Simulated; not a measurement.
**WH+ (quintet): one geometry, many settings**

Aim: run WH+ (quintet) at one geometry under a spread of methods and options, and see what each costs and gives.

The runs use an electronic-structure code, Gaussian basis; the settings change from run to run.

13 further runs of the same task are left out: 3 for a known fault of the program, 6 that didn't finish, 4 set aside as unsound or not needed.

### 1 The system

The geometry is a PBE0/def2-TZVP stationary point (not a proven minimum) of the parent state, kept for this charge and spin. No spin-orbit coupling is included. Elements past krypton take def2 core potentials.

2 atoms, charge 1, spin multiplicity 5.

Atoms are counted from 1 here; the program's logs count them from 0.

Bond lengths: W1–H2 2.059 Å.

### 2 HF/def2-TZVP

The input, in.yaml:

```yaml
crystal:
  periodic: [false, false, false]
  atoms:
    - {symbol: W, position_ang: [0.000000, 0.000000, 0.000000]}
    - {symbol: H, position_ang: [0.000000, 0.000000, 2.059000]}
basis:
  gaussian: {orbitals: def2-TZVP}
total_charge: 1
magnetization: {spin_polarized: false, initial_magnetization: 4}
hamiltonian: {xc: hf}
output: {forces: true, orbitals: {seedname: orbitals}}
```

Launch:

```bash
$ dft run in.yaml --threads 1 --pin off --events-out ev --progress --plain --max-ram 2393MiB
```

The program printed:

```text
Functional definition: HF
  name "HF"
  cite "Fock, Z. Phys. 61, 126 (1930) doi:10.1007/BF01340294"
  parent pbe
  exchange = exact_x
  correlation = 0
420 factors; integrals over basis functions are off by at most 1.5e-3 eV
mean field evaluation 1: about -1811.7591 eV, gradient 1.2e1 eV
mean field evaluation 2: about -1811.7606 eV, gradient 1.2e1 eV
mean field evaluation 4: about -1812.5130 eV, gradient 1.6e0 eV
mean field evaluation 8: about -1812.5330 eV, gradient 9.7e-2 eV
mean field evaluation 16: about -1812.5494 eV, gradient 5.6e-1 eV
mean field evaluation 32: about -1812.6877 eV, gradient 1.4e-4 eV
mean field evaluation 64: about -1812.5331 eV, gradient 1.1e-5 eV
mean field evaluation 96: about -1812.6300 eV, gradient 6.6e-1 eV
mean field evaluation 128: about -1812.5909 eV, gradient 2.3e-1 eV
mean field evaluation 160: about -1812.6354 eV, gradient 2.4e-1 eV
mean field evaluation 192: about -1812.5331 eV, gradient 3.8e-6 eV
mean field -1812.72400671 eV, -66.6163785382 hartree, gradient 1.9e-6 eV, S^2 6.000000; 4 other end points of the search recorded, 0 dependent functions left out
the calculation of the forces begins
reference -1812.72400671 eV, -66.6163785382 hartree; 9, 5 occupied and 37, 41 virtual orbitals, 420 factors
Total energy: -1812.72400671 eV, -66.6163785382 hartree
Atom 0 at     0.000000     0.000000     0.000000 Å, force     0.000000     0.000000     2.957423 eV/Å
Atom 1 at     0.000000     0.000000     2.059000 Å, force    -0.000000     0.000000    -2.957423 eV/Å
Dipole moment:     0.000000     0.000000    -0.617916 e Å
```

Wall time 8 s (1 thread of Intel Xeon at 2.50GHz, shared host).

### 3 BCCD on ROHF/def2-TZVP

in.yaml, as its differences from that of step 2:

```diff
@@ -9,3 +9,5 @@
 magnetization: {spin_polarized: false, initial_magnetization: 4}
-hamiltonian: {xc: hf}
-output: {forces: true, orbitals: {seedname: orbitals}}
+correlation: {method: bccd, electrons: all}
+accuracy: high
+scf: {lower_state_search: off}
+output: {forces: true}
```

Launched as before.

The program printed, cut to the lines that bear on the results:

```text
Functional definition: HF
  name "HF"
  cite "Fock, Z. Phys. 61, 126 (1930) doi:10.1007/BF01340294"
  parent pbe
[...]
777 factors; integrals over basis functions are off by at most 2.8e-9 eV
[...]
mean field -1812.72401335 eV, -66.6163787821 hartree, gradient 2.1e-8 eV, S^2 6.000000; 2 other end points of the search recorded, 0 dependent functions left out
reference -1812.72401335 eV, -66.6163787821 hartree; 9, 5 occupied and 37, 41 virtual orbitals, 777 factors
second order -6.32719333 eV of doubles, -0.12764022 eV of singles
cycle   1  -6.58867098 eV  change   -1.3e-1 eV  update   9.2e-2
[...]
cycle  30  -6.84546138 eV  change  -1.8e-10 eV  update   1.1e-9
[...]
Total energy: -1819.56947472 eV, -66.8679448476 hartree
Atom 0 at     0.000000     0.000000     0.000000 Å, force    -0.000000    -0.000000     2.558422 eV/Å
Atom 1 at     0.000000     0.000000     2.059000 Å, force     0.000000     0.000000    -2.558422 eV/Å
Dipole moment:    -0.000000    -0.000000    -0.336775 e Å
Checks for a lower state left out: starts, cluster_reference, orbital_swaps, neighbouring_geometries, increment
```

Run time: 41 s. Hardware: 1 thread of Intel Xeon at 2.50GHz, shared host; peak memory 0.35 GiB.

From the report: correlation -6.8455 eV; largest double amplitude 0.05.

### 4 CCSDT(Q)/B on ROHF/def2-TZVP

in.yaml, as its differences from that of step 3:

```diff
@@ -9,5 +9,3 @@
 magnetization: {spin_polarized: false, initial_magnetization: 4}
-correlation: {method: bccd, electrons: all}
-accuracy: high
-scf: {lower_state_search: off}
-output: {forces: true}
+correlation: {method: ccsdt_q_b, electrons: outside_noble_gas}
+scf: {lower_state_search: full}
```

The command is unchanged.

The program printed, cut to the lines that bear on the results:

```text
Functional definition: HF
  name "HF"
  cite "Fock, Z. Phys. 61, 126 (1930) doi:10.1007/BF01340294"
  parent pbe
[...]
680 factors; integrals over basis functions are off by at most 1.8e-7 eV
[...]
mean field -1812.72401334 eV, -66.6163787819 hartree, gradient 1.9e-6 eV, S^2 6.000000; 33 other end points of the search recorded, 0 dependent functions left out
[...]
determinant -1812.72401334 eV, -66.6163787819 hartree, with singles and doubles -1815.21415225 eV, -66.7078896988 hartree
determinant -1812.68769786 eV, -66.6150442123 hartree, with singles and doubles -1815.09348434 eV, -66.7034552348 hartree
determinant -1812.53306227 eV, -66.6093614593 hartree, with singles and doubles -1815.09820438 eV, -66.7036286931 hartree
determinant -1810.32396693 eV, -66.5281787032 hartree, with singles and doubles -1812.51052755 eV, -66.6085333238 hartree
[...]
determinant -1809.25250796 eV, -66.4888033121 hartree, with singles and doubles -1811.26140179 eV, -66.5626287988 hartree
determinant -1812.72401334 eV, -66.6163787819 hartree, with singles and doubles -1815.20344074 eV, -66.7074960582 hartree
determinant -1812.68769786 eV, -66.6150442123 hartree, with singles and doubles -1815.08279819 eV, -66.7030625263 hartree
determinant -1812.53306227 eV, -66.6093614593 hartree, with singles and doubles -1815.08729407 eV, -66.7032277467 hartree
4 core orbitals not correlated: weight in the atoms' cores, before any rotation towards them, 1.000 or more for the frozen orbitals, at most 0.000 for the correlated occupied ones
reference -1812.72401334 eV, -66.6163787819 hartree; 5, 1 occupied and 37, 41 virtual orbitals, 680 factors
second order -1.88654146 eV of doubles, -0.03505346 eV of singles
cycle   1  -2.22990218 eV  change   -3.1e-1 eV  update   7.6e-2
[...]
cycle  23  -2.56050442 eV  change    2.2e-7 eV  update   2.9e-7
perturbative correction -0.00196292 eV, -0.0000721359 hartree
Total energy: -1815.28648068 eV, -66.7105477196 hartree
```

It took 92 s on 1 thread of Intel Xeon at 2.50GHz, shared host.

From the report: correlation -2.5625 eV; T1 0.051; largest double amplitude 0.07.

### 5 All runs side by side

| level | correlated | functions | energy (eV) | time |
| --- | --- | --- | --- | --- |
| HF/def2-TZVP |  | 46 | -1812.7240 | 8 s |
| BCCD on ROHF/def2-TZVP | all | 46 | -1819.5695 | 41 s |
| CCSDT(Q)/B on ROHF/def2-TZVP | outside noble gas | 46 | -1815.2865 | 92 s |

### 6 Summary of results

| quantity | value |
| --- | --- |
| runs | 3 |
| quickest | HF/def2-TZVP, 8 s |
| slowest | CCSDT(Q)/B on ROHF/def2-TZVP, 92 s |

What this shows: Total energies in different bases, with other cores or another treatment of relativity can't be set against each other. CCSDT(Q)/B on ROHF/def2-TZVP took 11 times as long as HF/def2-TZVP; the jobs differ in more than the method.
